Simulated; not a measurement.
# InAsH4: one molecule under many settings

Aim: run InAsH4 under a spread of inputs, and see what each costs and gives.

Computed with an electronic-structure code, Gaussian basis. Level: the settings change from run to run.

### 1 The molecule

The structure was relaxed beforehand with PBE0-D4 in a triple-zeta def2 set. In takes a core potential in def2 sets; no spin-orbit term is included.

SMILES `[AsH2][InH2]`, 6 atoms, charge 0, spin multiplicity 1.

Atoms are counted from 1 here; the program's logs count them from 0.

Bond lengths: As1–In2 2.591 Å, As1–H3 1.522 Å, As1–H4 1.522 Å, In2–H5 1.726 Å, In2–H6 1.726 Å. Angles: In2–As1–H3 91.9°, In2–As1–H4 91.9°, H3–As1–H4 93.0°, As1–In2–H5 119.1°, As1–In2–H6 119.1°, H5–In2–H6 121.7°.

### 2 CAM-B3LYP/STO-3G

This run has D4 dispersion.

Input file in.yaml:

```yaml
crystal:
  periodic: [false, false, false]
  atoms:
    - {symbol: As, position_ang: [0.519606, -1.467544, 0.338003]}
    - {symbol: In, position_ang: [0.173809, 1.069350, -0.057590]}
    - {symbol: H, position_ang: [-0.809767, -1.585764, 1.070326]}
    - {symbol: H, position_ang: [-0.098973, -1.814509, -1.008953]}
    - {symbol: H, position_ang: [0.582076, 1.742816, -1.593285]}
    - {symbol: H, position_ang: [-0.366741, 2.055651, 1.251499]}
basis:
  gaussian: {orbitals: STO-3G}
hamiltonian: {xc: {name: CAM-B3LYP}, dispersion: d4}
output: {forces: true}
```

The run is started by

```console
$ dft run in.yaml --threads 2 --pin off --events-out ev --progress --plain --max-ram 4352MiB
```

The log of the run:

```text
Functional definition: CAM-B3LYP
  name "CAM-B3LYP"
  cite "Yanai, Tew & Handy, Chem. Phys. Lett. 393, 51 (2004) doi:10.1016/j.cplett.2004.06.011"
  cite "Iikura, Tsuneda, Yanai & Hirao, J. Chem. Phys. 115, 3540 (2001) doi:10.1063/1.1383587"
  cite "Becke, Phys. Rev. A 38, 3098 (1988) doi:10.1103/PhysRevA.38.3098"
  cite "Lee, Yang & Parr, Phys. Rev. B 37, 785 (1988) doi:10.1103/PhysRevB.37.785"
  cite "Vosko, Wilk & Nusair, Can. J. Phys. 58, 1200 (1980) doi:10.1139/p80-159"
  parameter alpha = 0.19
  parameter beta = 0.46
  parameter omega = 0.33/bohr
  parameter ac = 0.81
  # Exact exchange under (alpha + beta erf(omega r))/r, Becke's under what is left of 1/r.
  exchange = (1 - alpha - beta)*b88_x + beta*b88_x_sr(omega) + alpha*exact_x + beta*exact_x_lr(omega)
  correlation = (1 - ac)*vwn5_c + ac*lyp_c
599 factors; integrals over basis functions are off by at most 4.3e-5 eV
142 factors; integrals over basis functions are off by at most 3.2e-6 eV
mean field evaluation 1: about -214917.1732 eV, gradient 9.5e0 eV
mean field evaluation 2: about -214917.6422 eV, gradient 3.1e0 eV
mean field evaluation 4: about -214917.6917 eV, gradient 1.3e-1 eV
mean field evaluation 8: about -214917.6504 eV, gradient 9.4e-4 eV
mean field -214917.65039691 eV, -7898.0779756707 hartree, gradient 3.2e-5 eV, S^2 0.000000; 0 other end points of the search recorded, 0 dependent functions left out
the calculation of the forces begins
reference -214917.65047831 eV, -7898.0779786623 hartree; 43, 43 occupied and 6, 6 virtual orbitals, 599 factors
Total energy: -214917.74422554 eV, -7898.0814238092 hartree
Atom 0 at     0.519606    -1.467544     0.338003 Å, force    -2.016622     1.113584    -0.811183 eV/Å
Atom 1 at     0.173809     1.069350    -0.057590 Å, force     0.128230     0.969512    -0.062835 eV/Å
Atom 2 at    -0.809767    -1.585764     1.070326 Å, force     1.221083     0.011261    -0.724923 eV/Å
Atom 3 at    -0.098973    -1.814509    -1.008953 Å, force     0.528691     0.233734     1.296331 eV/Å
Atom 4 at     0.582076     1.742816    -1.593285 Å, force    -0.564846    -0.954974     2.054715 eV/Å
Atom 5 at    -0.366741     2.055651     1.251499 Å, force     0.703464    -1.373116    -1.752105 eV/Å
Dipole moment:    -0.179325     0.156541    -0.078524 e Å
```

Wall time 1.4 s (2 threads of Arm Neoverse V1, shared host).

Largest force 2.442 eV/Å, dipole 1.20 D.

### 3 r2SCANh/def2-TZVP

This run has atoms shaken by 0.03 Å, D3(BJ) with three-body dispersion.

Input file in.yaml:

```yaml
crystal:
  periodic: [false, false, false]
  atoms:
    - {symbol: As, position_ang: [0.506309, -1.470830, 0.310134]}
    - {symbol: In, position_ang: [0.105739, 1.021971, -0.061190]}
    - {symbol: H, position_ang: [-0.801663, -1.604101, 1.027830]}
    - {symbol: H, position_ang: [-0.146325, -1.804666, -1.004506]}
    - {symbol: H, position_ang: [0.587472, 1.694745, -1.594359]}
    - {symbol: H, position_ang: [-0.366724, 2.048160, 1.229654]}
basis:
  gaussian: {orbitals: def2-TZVP}
hamiltonian: {xc: {name: r2SCANh}, dispersion: d3bjatm}
```

The command is unchanged.

The log of the run:

```text
Functional definition: r2SCANh
  name "r2SCANh"
  cite "Bursch, Neugebauer, Ehlert & Grimme, J. Chem. Phys. 156, 134105 (2022) doi:10.1063/5.0086040"
  cite "Furness, Kaplan, Ning, Perdew & Sun, J. Phys. Chem. Lett. 11, 8208 (2020) doi:10.1021/acs.jpclett.0c02405"
  cite "Furness, Kaplan, Ning, Perdew & Sun, J. Phys. Chem. Lett. 11, 9248 (2020) doi:10.1021/acs.jpclett.0c03077"
  parent r2scan
  parameter a = 0.1
  parameter k0 = 0.174
  parameter k1 = 0.065
  parameter a1 = 4.9479
  exchange = (1 - a)*r2scan_x(k0 = k0, k1 = k1, a1 = a1) + a*exact_x
  correlation = r2scan_c
949 factors; their error is unknown
mean field evaluation 1: about -66080.2220 eV, gradient 1.8e1 eV
mean field evaluation 2: about -66080.6134 eV, gradient 1.4e1 eV
mean field evaluation 4: about -66081.0521 eV, gradient 6.1e-1 eV
mean field evaluation 8: about -66081.1657 eV, gradient 5.4e-2 eV
mean field -66081.16567709 eV, -2428.4380472103 hartree, gradient 2.3e-5 eV, S^2 0.000000; 0 other end points of the search recorded, 0 dependent functions left out
reference -66081.16569169 eV, -2428.4380477467 hartree; 29, 29 occupied and 93, 93 virtual orbitals, 949 factors
Total energy: -66081.19675189 eV, -2428.4391891879 hartree
```

It took 4 s on 2 threads of Arm Neoverse V1, shared host.

### 4 RPBE/def2-TZVPP

Set apart from the defaults: atoms shaken by 0.15 Å.

Input file in.yaml:

```yaml
crystal:
  periodic: [false, false, false]
  atoms:
    - {symbol: As, position_ang: [0.690308, -1.215407, 0.291646]}
    - {symbol: In, position_ang: [0.076260, 0.844947, 0.257021]}
    - {symbol: H, position_ang: [-0.646281, -1.647935, 1.046833]}
    - {symbol: H, position_ang: [-0.217361, -1.686958, -1.077582]}
    - {symbol: H, position_ang: [0.269381, 1.567495, -1.608424]}
    - {symbol: H, position_ang: [-0.376292, 1.999305, 0.984408]}
basis:
  gaussian: {orbitals: def2-TZVPP}
hamiltonian: {xc: {name: RPBE}}
```

The command is unchanged.

The log of the run:

```text
Functional definition: RPBE
  name "RPBE"
  cite "Hammer, Hansen & Nørskov, Phys. Rev. B 59, 7413 (1999) doi:10.1103/PhysRevB.59.7413"
  cite "Perdew, Burke & Ernzerhof, Phys. Rev. Lett. 77, 3865 (1996) doi:10.1103/PhysRevLett.77.3865"
  parameter kappa = 0.804
  parameter beta = 0.06672455060314922
  exchange = rpbe_x(kappa = kappa, mu = beta*pi^2/3)
  correlation = pbe_c(beta = beta)
997 factors; their error is unknown
mean field evaluation 1: about -66074.1200 eV, gradient 2.6e1 eV
mean field evaluation 2: about -66074.0984 eV, gradient 2.6e1 eV
mean field evaluation 4: about -66075.9305 eV, gradient 1.6e0 eV
mean field evaluation 8: about -66075.9340 eV, gradient 4.9e-2 eV
mean field evaluation 16: about -66075.9251 eV, gradient 4.9e-5 eV
mean field -66075.92506211 eV, -2428.2454581620 hartree, gradient 4.9e-5 eV, S^2 0.000000; 0 other end points of the search recorded, 0 dependent functions left out
reference -66075.92511727 eV, -2428.2454601890 hartree; 29, 29 occupied and 125, 125 virtual orbitals, 997 factors
Total energy: -66075.92511727 eV, -2428.2454601890 hartree
```

It took 2.1 s on 2 threads of Arm Neoverse V1, shared host.

### 5 revPBE/def2-SVP

Set apart from the defaults: atoms shaken by 0.03 Å, a grid of angular degree 11, D3(BJ) with three-body dispersion, high accuracy, the search for lower states set to off.

Input file in.yaml:

```yaml
crystal:
  periodic: [false, false, false]
  atoms:
    - {symbol: As, position_ang: [0.554408, -1.491032, 0.372145]}
    - {symbol: In, position_ang: [0.173826, 1.091393, -0.056763]}
    - {symbol: H, position_ang: [-0.825128, -1.586237, 1.044168]}
    - {symbol: H, position_ang: [-0.125640, -1.802161, -0.987543]}
    - {symbol: H, position_ang: [0.598667, 1.748315, -1.596541]}
    - {symbol: H, position_ang: [-0.329960, 2.059521, 1.256264]}
basis:
  gaussian: {orbitals: def2-SVP, final_grid: {core_spheres: 5, valence_spheres: 4, degree: 11}}
hamiltonian: {xc: {name: revPBE}, dispersion: d3bjatm}
accuracy: high
scf: {lower_state_search: off}
```

Launched as before.

The log of the run:

```text
Functional definition: revPBE
  name "revPBE"
  cite "Zhang & Yang, Phys. Rev. Lett. 80, 890 (1998) doi:10.1103/PhysRevLett.80.890"
  cite "Perdew, Burke & Ernzerhof, Phys. Rev. Lett. 77, 3865 (1996) doi:10.1103/PhysRevLett.77.3865"
  parameter kappa = 1.245
  parameter beta = 0.06672455060314922
  exchange = pbe_x(kappa = kappa, mu = beta*pi^2/3)
  correlation = pbe_c(beta = beta)
these checks for a lower state are left out or cut short: stability, starts, cluster_reference, orbital_swaps, neighbouring_geometries, increment
1734 factors; integrals over basis functions are off by at most 4.6e-9 eV
mean field evaluation 1: about -66067.5268 eV, gradient 2.0e1 eV
mean field evaluation 2: about -66067.8512 eV, gradient 1.7e1 eV
mean field evaluation 4: about -66068.8236 eV, gradient 1.0e0 eV
mean field evaluation 8: about -66068.8241 eV, gradient 5.7e-2 eV
mean field evaluation 16: about -66068.8241 eV, gradient 5.3e-6 eV
mean field -66068.82414817 eV, -2427.9845043877 hartree, gradient 5.5e-8 eV, S^2 0.000000; 0 other end points of the search recorded, 0 dependent functions left out
reference -66068.82415355 eV, -2427.9845045854 hartree; 29, 29 occupied and 49, 49 virtual orbitals, 1734 factors
Total energy: -66069.05458765 eV, -2427.9929728826 hartree
Checks for a lower state left out: stability, starts, cluster_reference, orbital_swaps, neighbouring_geometries, increment
```

It took 1.3 s on 2 threads of Arm Neoverse V1, shared host.

### 6 B2PLYP/def2-SVP

Options: coordinates scaled by 0.96.

Input file in.yaml:

```yaml
crystal:
  periodic: [false, false, false]
  atoms:
    - {symbol: As, position_ang: [0.498822, -1.408842, 0.324483]}
    - {symbol: In, position_ang: [0.166857, 1.026576, -0.055286]}
    - {symbol: H, position_ang: [-0.777376, -1.522334, 1.027513]}
    - {symbol: H, position_ang: [-0.095014, -1.741928, -0.968595]}
    - {symbol: H, position_ang: [0.558793, 1.673103, -1.529554]}
    - {symbol: H, position_ang: [-0.352072, 1.973425, 1.201439]}
basis:
  gaussian: {orbitals: def2-SVP}
hamiltonian: {xc: {name: B2PLYP}}
output: {forces: true}
```

Same command.

The log of the run:

```text
Functional definition: B2PLYP
  name "B2PLYP"
  cite "Grimme, J. Chem. Phys. 124, 034108 (2006) doi:10.1063/1.2148954"
  cite "Becke, Phys. Rev. A 38, 3098 (1988) doi:10.1103/PhysRevA.38.3098"
  cite "Lee, Yang & Parr, Phys. Rev. B 37, 785 (1988) doi:10.1103/PhysRevB.37.785"
  parameter a = 0.53
  parameter c = 0.27
  exchange = (1 - a)*b88_x + a*exact_x
  correlation = (1 - c)*lyp_c + c*(mp2_os + mp2_ss)
859 factors; integrals over basis functions are off by at most 1.2e-3 eV
mean field evaluation 1: about -66050.3488 eV, gradient 1.0e1 eV
mean field evaluation 2: about -66050.4137 eV, gradient 1.0e1 eV
mean field evaluation 4: about -66050.7807 eV, gradient 1.5e0 eV
mean field evaluation 8: about -66050.7872 eV, gradient 8.5e-2 eV
mean field evaluation 16: about -66050.7872 eV, gradient 2.8e-5 eV
mean field -66050.78717168 eV, -2427.3216577277 hartree, gradient 1.6e-6 eV, S^2 0.000000; 0 other end points of the search recorded, 0 dependent functions left out
13 core orbitals not correlated: weight in the atoms' cores, before any rotation towards them, 1.000 or more for the frozen orbitals, at most 0.000 for the correlated occupied ones
reference -66050.78733062 eV, -2427.3216635685 hartree; 16, 16 occupied and 49, 49 virtual orbitals, 859 factors
second order -11.20713291 eV of doubles, -0.00000000 eV of singles
the calculation of the forces begins
Total energy: -66053.81325650 eV, -2427.4328642937 hartree
Atom 0 at     0.498822    -1.408842     0.324483 Å, force     1.562637    -0.837317     0.624737 eV/Å
Atom 1 at     0.166857     1.026576    -0.055286 Å, force    -0.037813     0.281433    -0.043666 eV/Å
Atom 2 at    -0.777376    -1.522334     1.027513 Å, force    -1.023433    -0.153574     0.670064 eV/Å
Atom 3 at    -0.095014    -1.741928    -0.968595 Å, force    -0.417423    -0.349460    -1.106648 eV/Å
Atom 4 at     0.558793     1.673103    -1.529554 Å, force     0.256333     0.431516    -0.964506 eV/Å
Atom 5 at    -0.352072     1.973425     1.201439 Å, force    -0.340301     0.627402     0.820021 eV/Å
Dipole moment:    -0.101389     0.061836    -0.041533 e Å
```

It took 4.6 s on 2 threads of Arm Neoverse V1, shared host.

Largest force 1.880 eV/Å, dipole 0.60 D.

### 7 RPBE/def2-SVP

Set apart from the defaults: atoms shaken by 0.15 Å, D3(BJ) with three-body dispersion.

Input file in.yaml:

```yaml
crystal:
  periodic: [false, false, false]
  atoms:
    - {symbol: As, position_ang: [0.506724, -1.408711, 0.238538]}
    - {symbol: In, position_ang: [0.228718, 1.253310, -0.242288]}
    - {symbol: H, position_ang: [-0.717377, -1.609558, 1.124746]}
    - {symbol: H, position_ang: [-0.281119, -1.871293, -0.884300]}
    - {symbol: H, position_ang: [0.538235, 1.681013, -1.624141]}
    - {symbol: H, position_ang: [-0.282421, 2.252518, 1.336223]}
basis:
  gaussian: {orbitals: def2-SVP}
hamiltonian: {xc: {name: RPBE}, dispersion: d3bjatm}
```

Same command.

The log of the run:

```text
Functional definition: RPBE
  name "RPBE"
  cite "Hammer, Hansen & Nørskov, Phys. Rev. B 59, 7413 (1999) doi:10.1103/PhysRevB.59.7413"
  cite "Perdew, Burke & Ernzerhof, Phys. Rev. Lett. 77, 3865 (1996) doi:10.1103/PhysRevLett.77.3865"
  parameter kappa = 0.804
  parameter beta = 0.06672455060314922
  exchange = rpbe_x(kappa = kappa, mu = beta*pi^2/3)
  correlation = pbe_c(beta = beta)
911 factors; their error is unknown
mean field evaluation 1: about -66068.5895 eV, gradient 2.2e1 eV
mean field evaluation 2: about -66068.2323 eV, gradient 2.2e1 eV
mean field evaluation 4: about -66070.1273 eV, gradient 1.3e0 eV
mean field evaluation 8: about -66070.0942 eV, gradient 2.2e-2 eV
mean field -66070.09415806 eV, -2428.0311763904 hartree, gradient 8.1e-5 eV, S^2 0.000000; 0 other end points of the search recorded, 0 dependent functions left out
reference -66070.09420134 eV, -2428.0311779809 hartree; 29, 29 occupied and 49, 49 virtual orbitals, 911 factors
Total energy: -66070.98751648 eV, -2428.0640067068 hartree
```

It took 1 s on 2 threads of Arm Neoverse V1, shared host.

### 8 B3LYP5/STO-3G

Options: multiplicity 3, high accuracy, the search for lower states set to light.

Input file in.yaml:

```yaml
crystal:
  periodic: [false, false, false]
  atoms:
    - {symbol: As, position_ang: [0.519606, -1.467544, 0.338003]}
    - {symbol: In, position_ang: [0.173809, 1.069350, -0.057590]}
    - {symbol: H, position_ang: [-0.809767, -1.585764, 1.070326]}
    - {symbol: H, position_ang: [-0.098973, -1.814509, -1.008953]}
    - {symbol: H, position_ang: [0.582076, 1.742816, -1.593285]}
    - {symbol: H, position_ang: [-0.366741, 2.055651, 1.251499]}
basis:
  gaussian: {orbitals: STO-3G}
magnetization: {spin_polarized: true, initial_magnetization: 2}
hamiltonian: {xc: {name: B3LYP5}}
accuracy: high
scf: {lower_state_search: light}
output: {forces: true}
```

The command is unchanged.

The log of the run:

```text
Functional definition: B3LYP5
  name "B3LYP5"
  cite "Stephens, Devlin, Chabalowski & Frisch, J. Phys. Chem. 98, 11623 (1994) doi:10.1021/j100096a001"
  cite "Becke, Phys. Rev. A 38, 3098 (1988) doi:10.1103/PhysRevA.38.3098"
  cite "Lee, Yang & Parr, Phys. Rev. B 37, 785 (1988) doi:10.1103/PhysRevB.37.785"
  cite "Vosko, Wilk & Nusair, Can. J. Phys. 58, 1200 (1980) doi:10.1139/p80-159"
  parameter a0 = 0.2
  parameter ax = 0.72
  parameter ac = 0.81
  exchange = (1 - a0 - ax)*slater_x + ax*b88_x + a0*exact_x
  correlation = (1 - ac)*vwn5_c + ac*lyp_c
824 factors; integrals over basis functions are off by at most 2.0e-8 eV
mean field evaluation 1: about -214895.1799 eV, gradient 1.7e1 eV
mean field evaluation 2: about -214895.3660 eV, gradient 1.4e1 eV
mean field evaluation 4: about -214897.7511 eV, gradient 1.7e0 eV
mean field evaluation 8: about -214897.7429 eV, gradient 1.1e-1 eV
mean field evaluation 16: about -214897.7432 eV, gradient 3.6e-4 eV
mean field evaluation 32: about -214897.2725 eV, gradient 4.2e0 eV
mean field -214897.74317702 eV, -7897.3463988336 hartree, gradient 6.9e-8 eV, S^2 2.003064; 3 other end points of the search recorded, 0 dependent functions left out
the calculation of the forces begins
reference -214897.74320818 eV, -7897.3463999785 hartree; 44, 42 occupied and 5, 7 virtual orbitals, 824 factors
Total energy: -214897.74320818 eV, -7897.3463999785 hartree
Atom 0 at     0.519606    -1.467544     0.338003 Å, force    -1.549692     1.201657    -0.663615 eV/Å
Atom 1 at     0.173809     1.069350    -0.057590 Å, force    -0.323309     2.773772    -0.409717 eV/Å
Atom 2 at    -0.809767    -1.585764     1.070326 Å, force     0.887361    -0.294007    -0.498696 eV/Å
Atom 3 at    -0.098973    -1.814509    -1.008953 Å, force     0.382641    -0.128135     0.979219 eV/Å
Atom 4 at     0.582076     1.742816    -1.593285 Å, force    -0.175264    -1.621961     1.726663 eV/Å
Atom 5 at    -0.366741     2.055651     1.251499 Å, force     0.778263    -1.931326    -1.133854 eV/Å
Dipole moment:    -0.019225    -0.591352     0.056616 e Å
```

Run time: 6.5 s. Hardware: 2 threads of Arm Neoverse V1, shared host.

Largest force 2.822 eV/Å, dipole 2.85 D, ⟨S²⟩ 2.003.

### 9 PBE-QIDH/def2-TZVP

Set apart from the defaults: charge +1, multiplicity 2, a grid of angular degree 47.

in.yaml, as its differences from that of step 8:

```diff
@@ -10,7 +10,5 @@
 basis:
-  gaussian: {orbitals: STO-3G}
-magnetization: {spin_polarized: true, initial_magnetization: 2}
-hamiltonian: {xc: {name: B3LYP5}}
-accuracy: high
-scf: {lower_state_search: light}
-output: {forces: true}
+  gaussian: {orbitals: def2-TZVP, final_grid: {core_spheres: 20, valence_spheres: 16, degree: 47}}
+total_charge: 1
+magnetization: {spin_polarized: true, initial_magnetization: 1}
+hamiltonian: {xc: {name: PBE-QIDH}}
```

Same command.

The log of the run:

```text
Functional definition: PBE-QIDH
  name "PBE-QIDH"
  cite "Brémond, Sancho-García, Pérez-Jiménez & Adamo, J. Chem. Phys. 141, 031101 (2014) doi:10.1063/1.4890314"
  cite "Perdew, Burke & Ernzerhof, Phys. Rev. Lett. 77, 3865 (1996) doi:10.1103/PhysRevLett.77.3865"
  parameter a = 3^(-1/3)
  parameter c = 1/3
  exchange = (1 - a)*pbe_x + a*exact_x
  correlation = (1 - c)*pbe_c + c*(mp2_os + mp2_ss)
1011 factors; integrals over basis functions are off by at most 7.6e-4 eV
mean field evaluation 1: about -66043.0734 eV, gradient 8.2e0 eV
mean field evaluation 2: about -66043.1069 eV, gradient 8.1e0 eV
mean field evaluation 4: about -66043.6893 eV, gradient 1.7e0 eV
mean field evaluation 8: about -66043.7130 eV, gradient 1.8e-1 eV
mean field evaluation 16: about -66043.7148 eV, gradient 4.4e-3 eV
mean field -66043.71481260 eV, -2427.0617533255 hartree, gradient 7.9e-6 eV, S^2 0.765005; 0 other end points of the search recorded, 0 dependent functions left out
13 core orbitals not correlated: weight in the atoms' cores, before any rotation towards them, 1.000 or more for the frozen orbitals, at most 0.000 for the correlated occupied ones
reference -66043.71482459 eV, -2427.0617537658 hartree; 16, 15 occupied and 93, 94 virtual orbitals, 1011 factors
second order -15.98361921 eV of doubles, -0.00000000 eV of singles
Total energy: -66049.04269766 eV, -2427.2575494898 hartree
```

Wall time 12 s (2 threads of Arm Neoverse V1, shared host); peak memory 0.38 GiB.

⟨S²⟩ 0.765.

### 10 revPBE0/def2-TZVPP

This run has a point charge of 2.00 e beside it, D3(BJ) with three-body dispersion.

in.yaml, as its differences from that of step 9:

```diff
@@ -10,5 +10,3 @@
 basis:
-  gaussian: {orbitals: def2-TZVP, final_grid: {core_spheres: 20, valence_spheres: 16, degree: 47}}
-total_charge: 1
-magnetization: {spin_polarized: true, initial_magnetization: 1}
-hamiltonian: {xc: {name: PBE-QIDH}}
+  gaussian: {orbitals: def2-TZVPP, point_charges: [{charge: 2.00, position_ang: [4.621, 0.310, 0.937]}]}
+hamiltonian: {xc: {name: revPBE0}, dispersion: d3bjatm}
```

Launched as before.

The log of the run:

```text
Functional definition: revPBE0
  name "revPBE0"
  cite "Zhang & Yang, Phys. Rev. Lett. 80, 890 (1998) doi:10.1103/PhysRevLett.80.890"
  cite "Adamo & Barone, J. Chem. Phys. 110, 6158 (1999) doi:10.1063/1.478522"
  cite "Perdew, Burke & Ernzerhof, Phys. Rev. Lett. 77, 3865 (1996) doi:10.1103/PhysRevLett.77.3865"
  parameter a = 0.25
  parameter kappa = 1.245
  parameter beta = 0.06672455060314922
  exchange = (1 - a)*pbe_x(kappa = kappa, mu = beta*pi^2/3) + a*exact_x
  correlation = pbe_c(beta = beta)
1140 factors; their error is unknown
mean field evaluation 1: about -66076.3313 eV, gradient 1.8e1 eV
mean field evaluation 2: about -66076.6544 eV, gradient 1.4e1 eV
mean field evaluation 4: about -66077.1107 eV, gradient 5.8e-1 eV
mean field evaluation 8: about -66077.4036 eV, gradient 4.6e-1 eV
mean field evaluation 16: about -66077.4038 eV, gradient 4.3e-5 eV
mean field -66077.40375137 eV, -2428.2997989901 hartree, gradient 4.3e-5 eV, S^2 0.000000; 0 other end points of the search recorded, 0 dependent functions left out
reference -66077.40380379 eV, -2428.2998009162 hartree; 29, 29 occupied and 125, 125 virtual orbitals, 1140 factors
Total energy: -66077.61968814 eV, -2428.3077345197 hartree
```

Run time: 2.5 s. Hardware: 2 threads of Arm Neoverse V1, shared host.

### 11 All runs side by side

```csv
level,charge,multiplicity,geometry,functions,energy (eV),time
CAM-B3LYP/STO-3G,0,1,relaxed,49,-214917.744,1.4 s
r2SCANh/def2-TZVP,0,1,shaken,122,-66081.197,4 s
RPBE/def2-TZVPP,0,1,shaken,154,-66075.925,2.1 s
revPBE/def2-SVP,0,1,shaken,78,-66069.055,1.3 s
B2PLYP/def2-SVP,0,1,scaled,78,-66053.813,4.6 s
RPBE/def2-SVP,0,1,shaken,78,-66070.988,1 s
B3LYP5/STO-3G,0,3,relaxed,49,-214897.743,6.5 s
PBE-QIDH/def2-TZVP,1,2,relaxed,122,-66049.043,12 s
revPBE0/def2-TZVPP,0,1,"relaxed, point charge",154,-66077.620,2.5 s
```

### 12 What came out

```
quantity                     value
    runs                         9
quickest        RPBE/def2-SVP, 1 s
 slowest  PBE-QIDH/def2-TZVP, 12 s
```

In words: The runs differ in state or geometry as well as level, so their energies can't be set against each other. PBE-QIDH/def2-TZVP took 12 times as long as RPBE/def2-SVP. The jobs differ in tasks and options as well as level. At the PBE0-D4/def2-TZVP geometry and in the same state, runs without warnings or point charges leave forces up to 2.44 eV/Å (CAM-B3LYP/STO-3G).
